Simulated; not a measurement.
**CH₄AlBrO: one molecule under many settings**

How do the results and run time of CH₄AlBrO respond when the settings are drawn wide?

Computed with an electronic-structure code, Gaussian basis. Level: the settings change from run to run.

### 1 The geometry

An earlier PBE0-D4 in a triple-zeta def2 set relaxation fixed the geometry.

SMILES `[CH3][Al]([OH])[Br]`, 8 atoms, charge 0, spin multiplicity 1.

Atoms are counted from 1 here; the program's logs count them from 0.

Bond lengths: C1–Al2 1.930 Å, C1–H5 1.093 Å, C1–H6 1.092 Å, C1–H7 1.093 Å, Al2–O3 1.689 Å, Al2–Br4 2.266 Å, O3–H8 0.956 Å. Angles: Al2–C1–H5 110.8°, Al2–C1–H6 111.3°, Al2–C1–H7 110.8°, H5–C1–H6 108.5°, H5–C1–H7 106.9°, H6–C1–H7 108.5°, C1–Al2–O3 120.9°, C1–Al2–Br4 121.3°, O3–Al2–Br4 117.8°, Al2–O3–H8 123.2°.

### 2 revPBE/cc-pVTZ-DK

Set apart from the defaults: density fitting with cc-pVTZ-jkfit.

The input, in.yaml:

```yaml
crystal:
  periodic: [false, false, false]
  atoms:
    - {symbol: C, position_ang: [0.042769, 1.297718, -0.084415]}
    - {symbol: Al, position_ang: [-0.087690, -0.627205, -0.128493]}
    - {symbol: O, position_ang: [0.530748, -1.567245, 1.131115]}
    - {symbol: Br, position_ang: [-1.071527, -1.701991, -1.863941]}
    - {symbol: H, position_ang: [-0.949644, 1.754608, -0.128842]}
    - {symbol: H, position_ang: [0.541668, 1.640920, 0.824089]}
    - {symbol: H, position_ang: [0.601921, 1.668194, -0.947992]}
    - {symbol: H, position_ang: [0.484057, -2.522100, 1.142780]}
basis:
  gaussian: {orbitals: cc-pVTZ-DK, fitting: {mean_field: cc-pVTZ-jkfit}}
hamiltonian: {xc: {name: revPBE}}
```

Command:

```console
dft run in.yaml --threads 4 --pin off --events-out ev --progress --plain --max-ram 10444MiB
```

Output:

```text
Functional definition: revPBE
  name "revPBE"
  cite "Zhang & Yang, Phys. Rev. Lett. 80, 890 (1998) doi:10.1103/PhysRevLett.80.890"
  cite "Perdew, Burke & Ernzerhof, Phys. Rev. Lett. 77, 3865 (1996) doi:10.1103/PhysRevLett.77.3865"
  parameter kappa = 1.245
  parameter beta = 0.06672455060314922
  exchange = pbe_x(kappa = kappa, mu = beta*pi^2/3)
  correlation = pbe_c(beta = beta)
606 factors; integrals over basis functions are off by at most 7.1e-1 eV
mean field evaluation 1: about -80663.4166 eV, gradient 8.9e1 eV
mean field evaluation 2: about -80592.0258 eV, gradient 1.8e2 eV
mean field evaluation 4: about -80677.9864 eV, gradient 1.8e1 eV
mean field evaluation 8: about -80678.6707 eV, gradient 1.5e-1 eV
mean field evaluation 16: about -80678.6704 eV, gradient 2.6e-5 eV
mean field -80678.67041012 eV, -2964.8864516049 hartree, gradient 2.6e-5 eV, S^2 0.000000; 0 other end points of the search recorded, 0 dependent functions left out
reference -80678.67046221 eV, -2964.8864535193 hartree; 33, 33 occupied and 160, 160 virtual orbitals, 606 factors
Total energy: -80678.67046221 eV, -2964.8864535193 hartree
Relativity: scalar
```

It took 1.3 s on 4 threads of Arm Neoverse V2, shared host.

### 3 B97M-V/cc-pVTZ

This run has charge +1, multiplicity 2, coordinates scaled by 1.25.

The input, in.yaml:

```yaml
crystal:
  periodic: [false, false, false]
  atoms:
    - {symbol: C, position_ang: [0.053462, 1.622147, -0.105519]}
    - {symbol: Al, position_ang: [-0.109612, -0.784006, -0.160616]}
    - {symbol: O, position_ang: [0.663435, -1.959057, 1.413894]}
    - {symbol: Br, position_ang: [-1.339409, -2.127489, -2.329926]}
    - {symbol: H, position_ang: [-1.187055, 2.193260, -0.161053]}
    - {symbol: H, position_ang: [0.677085, 2.051150, 1.030111]}
    - {symbol: H, position_ang: [0.752401, 2.085243, -1.184990]}
    - {symbol: H, position_ang: [0.605071, -3.152625, 1.428475]}
basis:
  gaussian: {orbitals: cc-pVTZ}
total_charge: 1
magnetization: {spin_polarized: true, initial_magnetization: 1}
hamiltonian: {xc: {name: B97M-V}}
output: {forces: true}
```

The command is unchanged.

Output (excerpt; [...] marks lines left out):

```text
Functional definition: B97M-V
  name "B97M-V"
  cite "Mardirossian & Head-Gordon, J. Chem. Phys. 142, 074111 (2015) doi:10.1063/1.4907719"
  cite "Becke, J. Chem. Phys. 107, 8554 (1997) doi:10.1063/1.475007"
  cite "Vydrov & Van Voorhis, J. Chem. Phys. 133, 244103 (2010) doi:10.1063/1.3521275"
  # Of w^i u^j: cxij and so on, Table III.
[...]
  gx(w, u) = cx00 + cx01*u + cx02*u^2 + (cx10 + cx11*u)*w
  gss(w, u) = css00 + css02*u^2 + css10*w + (css32*w^3 + css42*w^4)*u^2
  gos(w, u) = cos00 + cos01*u + cos03*u^3 + cos10*w + cos32*w^3*u^2
[...]
      + integral(e_c_pw_mod_opposite_spin*gos(b97_w_opposite, b97_u_opposite)) + vv10(b, c)
1218 factors; their error is unknown
[...]
mean field -79767.94392266 eV, -2931.4178705035 hartree, gradient 2.0e-6 eV, S^2 0.761477; 20 other end points of the search recorded, 0 dependent functions left out
[...]
reference -79767.94399054 eV, -2931.4178729979 hartree; 33, 32 occupied and 160, 161 virtual orbitals, 1218 factors
Total energy: -79767.94399054 eV, -2931.4178729979 hartree
Atom 0 at     0.053462     1.622147    -0.105519 Å, force     0.060600     2.887419    -0.153130 eV/Å
Atom 1 at    -0.109612    -0.784006    -0.160616 Å, force     0.742493     0.033072     1.320063 eV/Å
Atom 2 at     0.663435    -1.959057     1.413894 Å, force    -1.428420    -3.515752    -2.255062 eV/Å
Atom 3 at    -1.339409    -2.127489    -2.329926 Å, force     0.792213     0.801374     1.426626 eV/Å
Atom 4 at    -1.187055     2.193260    -0.161053 Å, force     3.998616    -2.157002     0.196183 eV/Å
Atom 5 at     0.677085     2.051150     1.030111 Å, force    -2.036430    -1.753739    -3.670177 eV/Å
Atom 6 at     0.752401     2.085243    -1.184990 Å, force    -2.260767    -1.811292     3.494180 eV/Å
Atom 7 at     0.605071    -3.152625     1.428475 Å, force     0.131696     5.515921    -0.358683 eV/Å
Dipole moment:     0.371100     0.446399     0.620433 e Å
```

Run time: 98 s. Hardware: 4 threads of Arm Neoverse V2, shared host; peak memory 0.71 GiB.

Largest force 5.529 eV/Å, ⟨S²⟩ 0.761.

### 4 B3LYP/STO-3G

Set apart from the defaults: charge -1, multiplicity 2, density fitting with cc-pVTZ-jkfit, finite nuclei.

The input, in.yaml:

```yaml
crystal:
  periodic: [false, false, false]
  atoms:
    - {symbol: C, position_ang: [0.042769, 1.297718, -0.084415]}
    - {symbol: Al, position_ang: [-0.087690, -0.627205, -0.128493]}
    - {symbol: O, position_ang: [0.530748, -1.567245, 1.131115]}
    - {symbol: Br, position_ang: [-1.071527, -1.701991, -1.863941]}
    - {symbol: H, position_ang: [-0.949644, 1.754608, -0.128842]}
    - {symbol: H, position_ang: [0.541668, 1.640920, 0.824089]}
    - {symbol: H, position_ang: [0.601921, 1.668194, -0.947992]}
    - {symbol: H, position_ang: [0.484057, -2.522100, 1.142780]}
basis:
  gaussian: {orbitals: STO-3G, fitting: {mean_field: cc-pVTZ-jkfit}, nuclear_model: gaussian}
total_charge: -1
magnetization: {spin_polarized: true, initial_magnetization: 1}
hamiltonian: {xc: {name: B3LYP}}
output: {forces: true}
```

Same command.

Output (excerpt; [...] marks lines left out):

```text
Functional definition: B3LYP
  name "B3LYP"
  cite "Stephens, Devlin, Chabalowski & Frisch, J. Phys. Chem. 98, 11623 (1994) doi:10.1021/j100096a001"
  cite "Becke, Phys. Rev. A 38, 3098 (1988) doi:10.1103/PhysRevA.38.3098"
  cite "Lee, Yang & Parr, Phys. Rev. B 37, 785 (1988) doi:10.1103/PhysRevB.37.785"
  cite "Vosko, Wilk & Nusair, Can. J. Phys. 58, 1200 (1980) doi:10.1139/p80-159"
[...]
606 factors; integrals over basis functions are off by at most 1.9e-2 eV
[...]
mean field -78900.87602863 eV, -2899.5537131177 hartree, gradient 1.7e-6 eV, S^2 0.753540; 5 other end points of the search recorded, 0 dependent functions left out
[...]
reference -78900.87620824 eV, -2899.5537197181 hartree; 34, 33 occupied and 7, 8 virtual orbitals, 606 factors
Total energy: -78900.87620824 eV, -2899.5537197181 hartree
Atom 0 at     0.042769     1.297718    -0.084415 Å, force    -0.168309    -1.329906    -0.181075 eV/Å
Atom 1 at    -0.087690    -0.627205    -0.128493 Å, force    -0.680761     0.695012    -1.346661 eV/Å
Atom 2 at     0.530748    -1.567245     1.131115 Å, force     1.673458     2.669118     2.866180 eV/Å
Atom 3 at    -1.071527    -1.701991    -1.863941 Å, force    -0.280885    -0.245728    -0.501763 eV/Å
Atom 4 at    -0.949644     1.754608    -0.128842 Å, force    -0.248133     0.729500     0.023313 eV/Å
Atom 5 at     0.541668     1.640920     0.824089 Å, force     0.106761     0.247691     0.176174 eV/Å
Atom 6 at     0.601921     1.668194    -0.947992 Å, force     0.221966     0.706524    -0.224927 eV/Å
Atom 7 at     0.484057    -2.522100     1.142780 Å, force    -0.624098    -3.472211    -0.811241 eV/Å
Dipole moment:    -0.189852    -0.337357    -0.321222 e Å
```

It took 2 s on 4 threads of Arm Neoverse V2, shared host.

Largest force 4.259 eV/Å, ⟨S²⟩ 0.754.

### 5 SPW92/def2-TZVPP

Options: high accuracy.

in.yaml: that of step 4 with these lines changed.

```diff
@@ -12,6 +12,5 @@
 basis:
-  gaussian: {orbitals: STO-3G, fitting: {mean_field: cc-pVTZ-jkfit}, nuclear_model: gaussian}
-total_charge: -1
-magnetization: {spin_polarized: true, initial_magnetization: 1}
-hamiltonian: {xc: {name: B3LYP}}
+  gaussian: {orbitals: def2-TZVPP}
+hamiltonian: {xc: {name: SPW92}}
+accuracy: high
 output: {forces: true}
```

The command is unchanged.

Output (excerpt; [...] marks lines left out):

```text
Functional definition: SPW92
  name "SPW92"
  cite "Dirac, Proc. Camb. Phil. Soc. 26, 376 (1930) doi:10.1017/S0305004100016108"
  cite "Slater, Phys. Rev. 81, 385 (1951) doi:10.1103/PhysRev.81.385"
  cite "Perdew & Wang, Phys. Rev. B 45, 13244 (1992) doi:10.1103/PhysRevB.45.13244"
[...]
3451 factors; integrals over basis functions are off by at most 1.4e-8 eV
[...]
mean field -79647.36876638 eV, -2926.9868152387 hartree, gradient 4.5e-8 eV, S^2 0.000000; 0 other end points of the search recorded, 0 dependent functions left out
[...]
reference -79647.36877001 eV, -2926.9868153722 hartree; 33, 33 occupied and 175, 175 virtual orbitals, 3451 factors
Total energy: -79647.36877001 eV, -2926.9868153722 hartree
Atom 0 at     0.042769     1.297718    -0.084415 Å, force    -0.019458    -0.428377     0.007666 eV/Å
Atom 1 at    -0.087690    -0.627205    -0.128493 Å, force    -0.017869     0.074954    -0.041254 eV/Å
Atom 2 at     0.530748    -1.567245     1.131115 Å, force    -0.022673     0.672699    -0.112732 eV/Å
Atom 3 at    -1.071527    -1.701991    -1.863941 Å, force     0.071292     0.070723     0.126368 eV/Å
Atom 4 at    -0.949644     1.754608    -0.128842 Å, force    -0.240779     0.084424    -0.013899 eV/Å
Atom 5 at     0.541668     1.640920     0.824089 Å, force     0.122933     0.062642     0.226044 eV/Å
Atom 6 at     0.601921     1.668194    -0.947992 Å, force     0.130531     0.063464    -0.209716 eV/Å
Atom 7 at     0.484057    -2.522100     1.142780 Å, force    -0.023977    -0.600529     0.017523 eV/Å
Dipole moment:     0.072909     0.090837     0.127272 e Å
```

Run time: 7.5 s. Hardware: 4 threads of Arm Neoverse V2, shared host; peak memory 0.92 GiB.

Largest force 0.682 eV/Å, dipole 0.83 D.

### 6 rPW86-PBE/x2c-TZVPPall

Set apart from the defaults: high accuracy.

in.yaml: that of step 5 with these lines changed.

```diff
@@ -12,5 +12,4 @@
 basis:
-  gaussian: {orbitals: def2-TZVPP}
-hamiltonian: {xc: {name: SPW92}}
+  gaussian: {orbitals: x2c-TZVPPall}
+hamiltonian: {xc: {name: rPW86-PBE}}
 accuracy: high
-output: {forces: true}
```

Same command.

Output:

```text
Functional definition: rPW86-PBE
  name "rPW86-PBE"
  cite "Murray, Lee & Langreth, J. Chem. Theory Comput. 5, 2754 (2009) doi:10.1021/ct900365q"
  cite "Perdew, Burke & Ernzerhof, Phys. Rev. Lett. 77, 3865 (1996) doi:10.1103/PhysRevLett.77.3865"
  parent pbe
  exchange = rpw86_x
  correlation = pbe_c
3448 factors; integrals over basis functions are off by at most 3.2e-8 eV
mean field evaluation 1: about -80707.6864 eV, gradient 9.7e1 eV
mean field evaluation 2: about -80622.2338 eV, gradient 2.0e2 eV
mean field evaluation 4: about -80724.7371 eV, gradient 2.1e1 eV
mean field evaluation 8: about -80725.6959 eV, gradient 4.9e-1 eV
mean field evaluation 16: about -80725.6952 eV, gradient 1.1e-4 eV
mean field -80725.69518713 eV, -2966.6145802856 hartree, gradient 5.1e-8 eV, S^2 0.000000; 0 other end points of the search recorded, 0 dependent functions left out
reference -80725.69520066 eV, -2966.6145807829 hartree; 33, 33 occupied and 175, 175 virtual orbitals, 3448 factors
Total energy: -80725.69520066 eV, -2966.6145807829 hartree
Relativity: scalar
```

Wall time 13 s (4 threads of Arm Neoverse V2, shared host); peak memory 1.1 GiB.

(Part 1 of 2 ends here.)
